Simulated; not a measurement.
# SnTe2: a closer look at a trial structure, part 2 of 2

The task, for SnTe2: see whether it has a gap, which orbitals make up the states near it and how charge is shared and repeat the electronic structure at other levels of theory.

DFT PBE+D3(BJ), scalar-relativistic, plane waves, PAW.

## Step 4: Level of theory: LDA

input.yaml reads:

```yaml
crystal:
  lattice:
    - [4.0437279708, 0.0, 0.0]
    - [-2.0218639854, 3.5019711487, 0.0]
    - [0.0, 0.0, 14.8058589781]
  atoms:
    - { symbol: Sn, position: [0.0, 0.0, 0.0] }
    - { symbol: Sn, position: [0.0, 0.0, 0.5] }
    - { symbol: Te, position: [0.6666666667, 0.3333333333, 0.1226094074] }
    - { symbol: Te, position: [0.3333333333, 0.6666666667, 0.8773905926] }
    - { symbol: Te, position: [0.3333333333, 0.6666666667, 0.6226094074] }
    - { symbol: Te, position: [0.6666666667, 0.3333333333, 0.3773905926] }
basis:
  ecutwfc: 420
kpoints:
  mp_grid: { grid: [12, 12, 4] }
  band_path:
    path:
      - [[0.0, 0.0, 0.0], [0.5, 0.0, 0.0], [0.33333333, 0.33333333, 0.0], [0.0, 0.0, 0.0], [0.0, 0.0, 0.5], [0.5, 0.0, 0.5], [0.33333333, 0.33333333, 0.5], [0.0, 0.0, 0.5]]
      - [[0.5, 0.0, 0.5], [0.5, 0.0, 0.0]]
      - [[0.33333333, 0.33333333, 0.5], [0.33333333, 0.33333333, 0.0]]
    npoints: 14
hamiltonian:
  xc: lda
scf:
  occupations: { method: gaussian, width: 0.1 }
  n_extra_bands: 15
output:
  forces: true
  stress: true
  eigenvalues: true
  populations: true
  dos: { projected: true, de: 0.02, nscf_kmesh: { grid: [15, 15, 5] } }
  bader: true
  write_density: true
  write_potential: true
  elf: true
  volumetric_format: npy
```

Started as:

```console
> dft run input.yaml --threads 1 --pin off --max-ram 2560MiB --backend cpu --events-out ev --progress --plain --runs-dir out
```

What it wrote:

```text
Warning: RAYON_NUM_THREADS=1 ignored (pool sized by the plan → 1); use --threads N
scf.n_extra_bands = 15 over 46 filled bands (N_el = 92.0): the run solves 61 bands
Engine: dft, x86_64-unknown-linux-gnu
Pseudopotentials: kind: paw
Pseudopotential: Sn, paw, valence charge 14, recommended cutoff 420 eV (normal), Sn.paw
Pseudopotential: Te, paw, valence charge 16, recommended cutoff 420 eV (normal), Te.paw
Functional definition: SPW92
  exchange = slater_x
  correlation = pw_c
Crystal: 6 atoms, lattice volume = 209.666 Å³
Basis set: ecut = 420 eV, 4117 PW (Γ)
Bands: 61, of which v1, the nominal top of the filled ones, is band 46 counted from 1 (45 counted from 0)
Symmetry: 24 space group operations
Space group: P63/mmc (ITA 194), of the structure as read, at distance tolerance 5.9e-5 Å
k-points: 57 of 576
Non-local potential: Sn, projectors of the file, l = 0: 2, l = 1: 2, l = 2: 2, l = 3: 2
Non-local potential: Te, projectors of the file, l = 0: 2, l = 1: 2, l = 2: 2, l = 3: 2
PAW form: soft (Blöchl's): semilocal exchange-correlation on the pseudo side does not see the compensation charge
PAW frozen core: Sn, regenerated for the run's functional, and the local potential with it (the file was generated under x = pbe(κ = 0.804, μ = 0.2195149727645171), c = pbe(β = 0.06672455060314922))
PAW frozen core: Te, regenerated for the run's functional, and the local potential with it (the file was generated under x = pbe(κ = 0.804, μ = 0.2195149727645171), c = pbe(β = 0.06672455060314922))
PAW one-centre angular grid: Sn, 590 points (default); XC on 64 Gauss nodes
PAW one-centre angular grid: Te, 590 points (default); XC on 64 Gauss nodes
Initial density: superposition of atomic densities (neutral atoms: chi_scale 0, normalization atom), corrected by the library's trained network
Initial wavefunctions: pseudopotential atomic-orbital guess
Functional: x = slater, c = lda
SCF iter   1: F=—  HF=-39068.004268 eV  |F-HF|=—  |Δ(HF+E_count)|=         —  Δρ=5.26e-3  dr2=2.75e-2  ethr=1.77e-3  ⟨swp⟩=7.6  Hψ=15393  notcnv=0  defer=213
preconditioner: auto → LDOS  [metal: Δε(μ)=0.009 eV  Ē_g=9.672 eV  σ=0.100 eV  W_gap=0.05  n_scr=52 (ndim 8)  ℏωp=14.5 eV  f_vac=0.107  D(μ)=2.96/eV (n_scr^D=6)  β→1.0]
SCF iter   2: F=—  HF=-39067.992599 eV  |F-HF|=—  |Δ(HF+E_count)|=   1.17e-2  Δρ=1.71e-3  dr2=4.60e-3  ethr=2.99e-5  ⟨swp⟩=2.1  Hψ=7078  notcnv=0  defer=250
SCF iter   3: F=—  HF=-39067.989642 eV  |F-HF|=—  |Δ(HF+E_count)|=   2.96e-3  Δρ=5.03e-4  dr2=3.79e-4  ethr=5.01e-6  ⟨swp⟩=2.0  Hψ=5735  notcnv=0  defer=250
SCF iter   4: F=—  HF=-39067.989445 eV  |F-HF|=—  |Δ(HF+E_count)|=   1.97e-4  Δρ=7.02e-5  dr2=8.68e-6  ethr=4.12e-7  ⟨swp⟩=2.1  Hψ=4815  notcnv=0  defer=250
SCF iter   5: F=—  HF=-39067.989430 eV  |F-HF|=—  |Δ(HF+E_count)|=   1.50e-5  Δρ=1.60e-5  dr2=5.12e-7  ethr=9.44e-9  ⟨swp⟩=2.0  Hψ=5753  notcnv=0  defer=250
SCF iter   6: F=-39067.989430 eV  HF=-39067.989430 eV  |F-HF|=5.95e-8  |Δ(HF+E_count)|=   7.19e-8  Δρ=5.06e-6  dr2=8.59e-8  ethr=1.09e-10  ⟨swp⟩=18.0  Hψ=28916  notcnv=0
SCF 1 converged in 6 iterations: F = -39067.989430 eV  dr2 = 8.59e-8
NSCF: frozen V_eff on 129 k-points
NSCF: frozen V_eff on 81 k-points
SCF converged after 6 iterations
Free energy (F): -39067.989430 eV
Harris-Foulkes:  -39067.989430 eV  (|F-HF|=5.95e-8)
Internal energy: -39067.974689 eV  (E = F + TS)
E sigma→0 (E₀):  -39067.982059 eV
Entropy (-TS):   -0.014741 eV (-2.457 meV/atom)
Fermi energy:    7.189648 eV
--- Per-component energies (eV) ---
  E_band       = -1370.579041
  E_kinetic    = 1102.287311
  E_local      = -8549.458508  (includes V_loc(G=0)·N_el)
  E_nonlocal   = -1273.660072
  E_hartree    = 5105.552246
  E_xc         = -1251.056515
  E_vxc        = -613.928155  (∫ρ·V_xc dr)
  E_paw        = -26033.960251  (= ΣΔE_a)
  E_vpaw       = -2246.937827  (= ΣTr[D̂ρ^β])
  E_aug_tail   = -0.000745  (compensation charges beyond the density's cutoff)
  E_ewald      = -8171.242595
  E_core_change = 3.564441  (= ΣΔE_core)
  E_smearing   = -0.014741  (= −TS)
  E_closure    = -0.000000  (closes the sum)
  Σ components = -39067.989430   (vs F -39067.989430, Δ=0.00e0)
--- Forces (eV/Å), atoms counted from 1 ---
  atom   1  Sn    -0.00000000    -0.00000000     0.00000000
  atom   2  Sn    -0.00000000    -0.00000000     0.00000000
  atom   3  Te    -0.00000000     0.00000000    -0.23917563
  atom   4  Te    -0.00000000     0.00000000     0.23917563
  atom   5  Te     0.00000000     0.00000000    -0.23917563
  atom   6  Te    -0.00000000     0.00000000     0.23917563
  max |Σ_I F_I| component: 5.55e-17 eV/Å
--- Stress (GPa, compression-positive) ---
       -1.506370       0.000000       0.000000
       -0.000000      -1.506370       0.000000
        0.000000       0.000000      -1.630658
  P = ⅓ Tr σ = -1.5478 GPa (-15.478 kbar)
--- Band table (eV; the first three rows and the last of 57) ---
  k-point 0: bands = ["-29.0862", "-29.0862", "-29.0858", "-29.0858", "-29.0857", "-29.0857", "-29.0854", "-29.0854", "-29.0842", "-29.0837", "-29.0819", "-29.0819", "-29.0815", "-29.0815", "-29.0813", "-29.0813", "-29.0808", "-29.0808", "-29.0803", "-29.0797", "-14.1408", "-14.1408", "-14.1408", "-14.1408", "-14.1123", "-14.1123", "-14.1087", "-14.1087", "-14.1087", "-14.1087", "-5.2399", "-5.1251", "-4.0541", "-3.8050", "0.7330", "1.4297", "4.5254", "6.3595", "6.7536", "6.7536", "6.8784", "6.8784", "7.1998", "7.1998", "7.3766", "7.3766", "7.5318", "8.8932", "9.8434", "10.0651", "10.4550", "10.4550", "10.6015", "10.6015", "12.7023", "13.7200", "14.1822", "14.4152", "14.4152", "14.5092", "14.6872"]
  k-point 1: bands = ["-29.0862", "-29.0862", "-29.0859", "-29.0859", "-29.0856", "-29.0856", "-29.0854", "-29.0854", "-29.0842", "-29.0838", "-29.0819", "-29.0819", "-29.0816", "-29.0816", "-29.0812", "-29.0812", "-29.0809", "-29.0809", "-29.0802", "-29.0798", "-14.1408", "-14.1408", "-14.1408", "-14.1408", "-14.1123", "-14.1123", "-14.1087", "-14.1087", "-14.1087", "-14.1087", "-5.2252", "-5.1444", "-4.0162", "-3.8406", "0.8202", "1.3069", "4.7450", "5.9539", "6.7674", "6.7674", "6.8532", "6.8532", "7.2324", "7.2324", "7.3549", "7.3549", "7.8820", "8.7587", "9.8856", "10.0390", "10.4762", "10.4762", "10.5797", "10.5797", "12.8516", "13.7923", "13.8564", "14.2859", "14.4485", "14.4485", "14.6388"]
  k-point 2: bands = ["-29.0861", "-29.0861", "-29.0861", "-29.0861", "-29.0855", "-29.0855", "-29.0855", "-29.0855", "-29.0840", "-29.0840", "-29.0818", "-29.0818", "-29.0818", "-29.0818", "-29.0810", "-29.0810", "-29.0810", "-29.0810", "-29.0800", "-29.0800", "-14.1408", "-14.1408", "-14.1408", "-14.1408", "-14.1123", "-14.1123", "-14.1087", "-14.1087", "-14.1087", "-14.1087", "-5.1870", "-5.1870", "-3.9273", "-3.9273", "1.0468", "1.0468", "5.2908", "5.2908", "6.8053", "6.8053", "6.8053", "6.8053", "7.2984", "7.2984", "7.2984", "7.2984", "8.3936", "8.3936", "9.9695", "9.9695", "10.5277", "10.5277", "10.5277", "10.5277", "13.2768", "13.2768", "13.9958", "13.9958", "14.5363", "14.5363", "14.5363"]
  k-point 56: bands = ["-29.0864", "-29.0864", "-29.0859", "-29.0859", "-29.0852", "-29.0852", "-29.0852", "-29.0852", "-29.0820", "-29.0820", "-29.0804", "-29.0804", "-29.0804", "-29.0804", "-29.0800", "-29.0800", "-29.0800", "-29.0800", "-29.0779", "-29.0779", "-14.1478", "-14.1478", "-14.1478", "-14.1478", "-14.1072", "-14.1072", "-14.1072", "-14.1072", "-14.0964", "-14.0964", "-3.2714", "-3.2714", "-3.0567", "-3.0567", "-0.2155", "-0.2155", "3.3747", "3.3747", "3.5591", "3.5591", "3.6528", "3.6528", "5.5650", "5.5650", "6.2617", "6.2617", "7.5781", "7.5781", "10.9060", "10.9060", "10.9931", "10.9931", "11.8340", "11.8340", "14.2540", "14.2540", "14.9351", "14.9351", "14.9564", "14.9564", "15.1690"]
--- Löwdin populations: 6 sites ---
  site symbol       q [e]
     0     Sn     13.8113
     1     Sn     13.8113
     2     Te     16.0371
     3     Te     16.0371
     4     Te     16.0371
     5     Te     16.0371
  spilling = 0.002491 (of n_electrons = 92.000000)
--- Bader charges: 6 sites ---
  site symbol  charge [e]  shift [e]
     0     Sn      0.6858     0.0000
     1     Sn      0.6859     0.0000
     2     Te     -0.3429     0.0000
     3     Te     -0.3429     0.0000
     4     Te     -0.3429     0.0000
     5     Te     -0.3429     0.0000
  estimated error of the sums over rays = 2.0e-4 e
```

Wall time 4.2 min (1 thread of Intel Xeon at 2.50GHz (Skylake/Cascade Lake), shared host); peak memory 1.2 GiB.

Per atom:

```csv
atom,Löwdin electrons,Bader charge (e),Bader volume (Å³)
Sn1,13.81,+0.69,21.5
Sn2,13.81,+0.69,21.5
Te3,16.04,-0.34,41.7
Te4,16.04,-0.34,41.7
Te5,16.04,-0.34,41.7
Te6,16.04,-0.34,41.7
```

The Löwdin counts miss 0.23 of the 92 electrons, which the atomic orbitals do not span, so they are no charges.

From bands.tsv, the levels nearest the Fermi level at the path's corners, in eV from the Fermi level:

| point | band 43 | band 44 | band 45 | band 46 | band 47 | band 48 | band 49 | band 50 |
| --- | --- | --- | --- | --- | --- | --- | --- | --- |
| Γ | 0.01 | 0.01 | 0.19 | 0.19 | 0.34 | 1.70 | 2.65 | 2.88 |
| M | -1.88 | -0.81 | -0.71 | -0.54 | -0.30 | 0.28 | 2.72 | 2.89 |
| K | -1.80 | -1.80 | -0.73 | -0.73 | 0.07 | 0.76 | 3.07 | 3.07 |
| Γ | 0.01 | 0.01 | 0.19 | 0.19 | 0.34 | 1.70 | 2.65 | 2.88 |
| A | 0.11 | 0.11 | 0.11 | 0.11 | 1.20 | 1.20 | 2.78 | 2.78 |
| L | -1.26 | -1.26 | -0.42 | -0.42 | -0.21 | -0.21 | 3.06 | 3.06 |
| H | -1.62 | -1.62 | -0.93 | -0.93 | 0.39 | 0.39 | 3.72 | 3.72 |
| A | 0.11 | 0.11 | 0.11 | 0.11 | 1.20 | 1.20 | 2.78 | 2.78 |
| L | -1.26 | -1.26 | -0.42 | -0.42 | -0.21 | -0.21 | 3.06 | 3.06 |
| M | -1.88 | -0.81 | -0.71 | -0.54 | -0.30 | 0.28 | 2.72 | 2.89 |
| H | -1.62 | -1.62 | -0.93 | -0.93 | 0.39 | 0.39 | 3.72 | 3.72 |
| K | -1.80 | -1.80 | -0.73 | -0.73 | 0.07 | 0.76 | 3.07 | 3.07 |

Counts of states by energy window (eV from the Fermi level), total and by projection:

```csv
from,to,total,Sn 5s,Sn 5p,Te 5p
-7,-6,2.26,1.13,0.01,0.62
-6,-5,0.24,0.10,0.00,0.07
-5,-4,1.48,0.00,0.53,0.89
-4,-3,3.53,0.03,1.06,2.30
-3,-2,4.69,0.06,1.16,3.28
-2,-1,4.76,0.07,0.58,3.96
-1,0,5.51,0.14,0.28,4.94
0,1,2.84,0.57,0.09,2.08
1,2,1.19,0.30,0.06,0.78
2,3,0.74,0.00,0.38,0.19
3,4,6.13,0.02,3.22,1.75
4,5,6.09,0.01,2.46,1.73
5,6,2.51,0.01,0.20,0.21
```

A further 70 or so states lie below the table's range.

Density in a lattice plane of the grid's cell (edges 4.04 and 14.81 Å, at 0.000 of the third edge), which holds Sn.

Ten even steps from ' ' (0.01 e/Å³) to '@' (16.62 e/Å³):
```
..          
            
            
            
            
            
            
            
..          
@@..      ..
..          
            
            
            
            
            
            
            
..          
@@..      ..
```
Columns run along the first of these edges and rows up along the second, over one cell in 6 and 20 even steps from the bottom left corner. Atoms in the plane (fractional): Sn at (0.00, 0.00), Sn at (0.00, 0.50).

ELF in the same plane.

Ten even steps from ' ' (0.00) to '@' (0.66):
```
--==**++**==
--==@@%%@@==
  ::@@@@@@::
  ..**%%**..
            
  ..**%%**..
  ::@@@@@@::
--==@@%%@@==
--==**++**==
  --==..==--
--==**++**==
--==@@%%@@==
  ::@@@@@@::
  ..**%%**..
            
  ..**%%**..
  ::@@@@@@::
--==@@%%@@==
--==**++**==
  --==..==--
```
Columns run along the first of these edges and rows up along the second, over one cell in 6 and 20 even steps from the bottom left corner. Atoms in the plane (fractional): Sn at (0.00, 0.00), Sn at (0.00, 0.50).

Both are smooth fields of the valence electrons: close to the nuclei they are not physical.

Maxima of ELF outside the ion cores: 0.72 beside Te, off the lines to its neighbours, 1.3 Å from Te; 0.67 on the Te–Sn line, 1.3 Å from Te.

## Step 5: The levels side by side

```csv
level,gap (eV),pressure (GPa),CPU time,against the first
PBE+D3(BJ),0.00,0.0,4.3 min,× 1
LDA,0.00,-1.5,4.2 min,× 0.96
```

All at the geometry relaxed with the first.

## Step 6: Results

What follows sums up all 2 parts.

| quantity | value |
| --- | --- |
| gap | none (metal) |
| states at the Fermi level | 3.00 per eV per cell |
| Bader charges | Sn +0.77, Te -0.38 e |
| gap (LDA) | none (metal) |
| states at the Fermi level (LDA) | 3.33 per eV per cell |
| Bader charges (LDA) | Sn +0.69, Te -0.34 e |

What this shows: It comes out metallic. Of the projected weight within 0.25 eV of the Fermi level, the largest part is Te 5p (89 %). Bader charges go up to 0.8 e. All levels find a metal. At this fixed cell LDA gives -1.5 GPa, so it would relax to a smaller volume. These runs have no spin-orbit coupling; with Te it would split and shift bands.
